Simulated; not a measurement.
Molecular dynamics of CaF₂

input.yaml

```yaml
accuracy: low
crystal:
  lattice:
    - [0.0, 5.517731, 5.517731]
    - [5.517731, 0.0, 5.517731]
    - [5.517731, 5.517731, 0.0]
  atoms:
    - { symbol: Ca, position: [0.00134761, -0.08374487, 0.03762107] }
    - { symbol: F, position: [0.14965192, 0.06299726, 0.14595103] }
    - { symbol: F, position: [0.38893671, 0.24626557, 0.44864441] }
    - { symbol: Ca, position: [0.04310279, -0.06212503, 0.53411319] }
    - { symbol: F, position: [0.0981072, 0.0300323, 0.70802359] }
    - { symbol: F, position: [0.35930837, 0.36259195, 0.88417695] }
    - { symbol: Ca, position: [-0.01542073, 0.42620079, 0.06777677] }
    - { symbol: F, position: [0.13113962, 0.52381392, 0.17689205] }
    - { symbol: F, position: [0.45017476, 0.78075013, 0.43982276] }
    - { symbol: Ca, position: [-0.00583332, 0.37968716, 0.57259987] }
    - { symbol: F, position: [0.1485211, 0.57037728, 0.55858945] }
    - { symbol: F, position: [0.43794026, 0.73175096, 0.9161843] }
    - { symbol: Ca, position: [0.52962879, -0.13060057, 0.03616423] }
    - { symbol: F, position: [0.61724366, 0.06069907, 0.14319694] }
    - { symbol: F, position: [0.87451408, 0.2510774, 0.46411507] }
    - { symbol: Ca, position: [0.53095418, -0.11526104, 0.57875229] }
    - { symbol: F, position: [0.62292812, 0.05103238, 0.68094434] }
    - { symbol: F, position: [0.89803261, 0.29070046, 0.91317212] }
    - { symbol: Ca, position: [0.53490868, 0.38418571, 0.02730837] }
    - { symbol: F, position: [0.65677693, 0.49327759, 0.17955014] }
    - { symbol: F, position: [0.87759086, 0.8512874, 0.40279431] }
    - { symbol: Ca, position: [0.50484398, 0.40153915, 0.52500231] }
    - { symbol: F, position: [0.64528212, 0.5250521, 0.66695382] }
    - { symbol: F, position: [0.89233612, 0.77407792, 0.89902776] }
basis:
  ecutwfc: 420.0
kpoints:
  mp_grid: { grid: [2, 2, 2] }
hamiltonian:
  xc: lda
scf:
  occupations: { method: fermi_dirac, width: 0.05 }
  lower_state_search: "off"
md:
  timestep: 2
  n_steps: 200
  ensemble: nve
  temperature: 1170.0
  initial_velocities: maxwell_boltzmann
  seed: 431516
```

Command:

```bash
$ dft run input.yaml --threads 2 --pin off --max-ram 5120MiB --backend cpu --events-out ev --progress --plain --runs-dir out
```

It goes on from the last frame of an earlier run, with new velocities.

Output, in part (step lines):

```
md step     0: t =     0.00 fs  T =  1170.0 K  F+E_penalty+E_count = -26929.00498336 eV  E_kin = 3.478387 eV  conserved = -26925.52659679 eV  (9 SCF iters)
md step     1: t =     2.00 fs  T =  1174.0 K  F+E_penalty+E_count = -26929.01675992 eV  E_kin = 3.490314 eV  conserved = -26925.52644543 eV  (8 SCF iters)
md step     2: t =     4.00 fs  T =  1182.5 K  F+E_penalty+E_count = -26929.04213599 eV  E_kin = 3.515635 eV  conserved = -26925.52650079 eV  (8 SCF iters)
md step     3: t =     6.00 fs  T =  1195.1 K  F+E_penalty+E_count = -26929.07984076 eV  E_kin = 3.553064 eV  conserved = -26925.52677704 eV  (8 SCF iters)
md step     4: t =     8.00 fs  T =  1210.3 K  F+E_penalty+E_count = -26929.12537381 eV  E_kin = 3.598144 eV  conserved = -26925.52722972 eV  (8 SCF iters)
md step     5: t =    10.00 fs  T =  1225.7 K  F+E_penalty+E_count = -26929.17169297 eV  E_kin = 3.643927 eV  conserved = -26925.52776624 eV  (5 SCF iters)
md step     6: t =    12.00 fs  T =  1238.6 K  F+E_penalty+E_count = -26929.21060167 eV  E_kin = 3.682326 eV  conserved = -26925.52827552 eV  (4 SCF iters)
md step     7: t =    14.00 fs  T =  1246.5 K  F+E_penalty+E_count = -26929.23445674 eV  E_kin = 3.705804 eV  conserved = -26925.52865287 eV  (4 SCF iters)
[... lines left out ...]
md step   200: t =   400.00 fs  T =  1238.0 K  F+E_penalty+E_count = -26929.20800945 eV  E_kin = 3.680626 eV  conserved = -26925.52738306 eV  (8 SCF iters)
```

The steps, from the saved trajectory:

```
time (fs)  T (K)  potential energy less start (eV)  conserved less start (meV/atom)
      0.0   1170                             0.000                             0.00
     12.0   1239                            -0.206                            -0.07
     24.0   1184                            -0.043                            -0.05
     36.0   1111                             0.175                             0.02
     48.0   1176                            -0.020                            -0.10
     60.0   1066                             0.309                            -0.02
     72.0   1036                             0.398                             0.00
     84.0   1151                             0.052                            -0.12
     96.0   1191                            -0.060                             0.03
    108.0   1360                            -0.567                            -0.12
    120.0   1255                            -0.252                            -0.01
    132.0   1122                             0.140                            -0.06
    144.0   1050                             0.355                             0.00
    156.0   1099                             0.210                            -0.03
    168.0   1262                            -0.276                            -0.12
    180.0   1248                            -0.235                            -0.06
    192.0   1012                             0.471                             0.05
    204.0    990                             0.536                             0.05
    216.0   1163                             0.018                            -0.05
    228.0   1158                             0.033                            -0.07
    240.0    986                             0.549                             0.06
    252.0   1070                             0.296                            -0.01
    264.0   1198                            -0.084                            -0.08
    276.0   1108                             0.184                            -0.03
    288.0   1010                             0.478                             0.07
    300.0   1191                            -0.064                            -0.09
    312.0   1133                             0.109                            -0.06
    324.0    967                             0.605                             0.02
    336.0   1070                             0.297                            -0.03
    348.0   1237                            -0.202                            -0.08
    360.0   1205                            -0.104                            -0.06
    372.0   1059                             0.331                             0.06
    384.0   1170                             0.000                            -0.04
    396.0   1251                            -0.243                            -0.05
```

All steps were run. The conserved energy stayed within 0.15 meV per atom of its start (net change -0.033 meV per atom), so the integration is sound. A run of 0.4 ps of so small a system gives no equilibrium averages. Limits of this set-up: low accuracy level.

Mean squared displacements from the first frame to the last, about the centre of mass: Ca 0.17 Å², F 0.17 Å².

Last frame:

```xyz
24
Lattice="0.0000 5.5177 5.5177 5.5177 0.0000 5.5177 5.5177 5.5177 0.0000" Properties=species:S:1:pos:R:3
Ca -0.471 0.240 -0.424
F 0.975 1.945 1.081
F 3.744 4.295 3.673
Ca 2.429 3.198 -0.569
F 3.819 4.316 0.799
F 6.816 6.915 3.911
Ca 2.644 0.511 2.217
F 3.855 1.859 3.865
F 6.584 4.579 6.591
Ca 5.185 2.728 2.567
F 6.441 4.295 3.510
F 9.392 6.684 6.602
Ca -0.110 3.189 2.333
F 1.098 4.375 3.756
F 4.020 7.343 6.483
Ca 2.471 5.684 2.240
F 3.647 7.393 3.674
F 6.780 10.254 6.370
Ca 2.485 3.001 5.143
F 4.139 4.873 6.482
F 6.594 7.194 9.460
Ca 5.173 6.001 4.768
F 6.720 7.409 6.756
F 9.312 10.012 9.076
```

Run time: 11 min on 2 threads of AMD EPYC 9R14 (Zen 4), with other jobs on the host, peak memory 0.98 GiB.
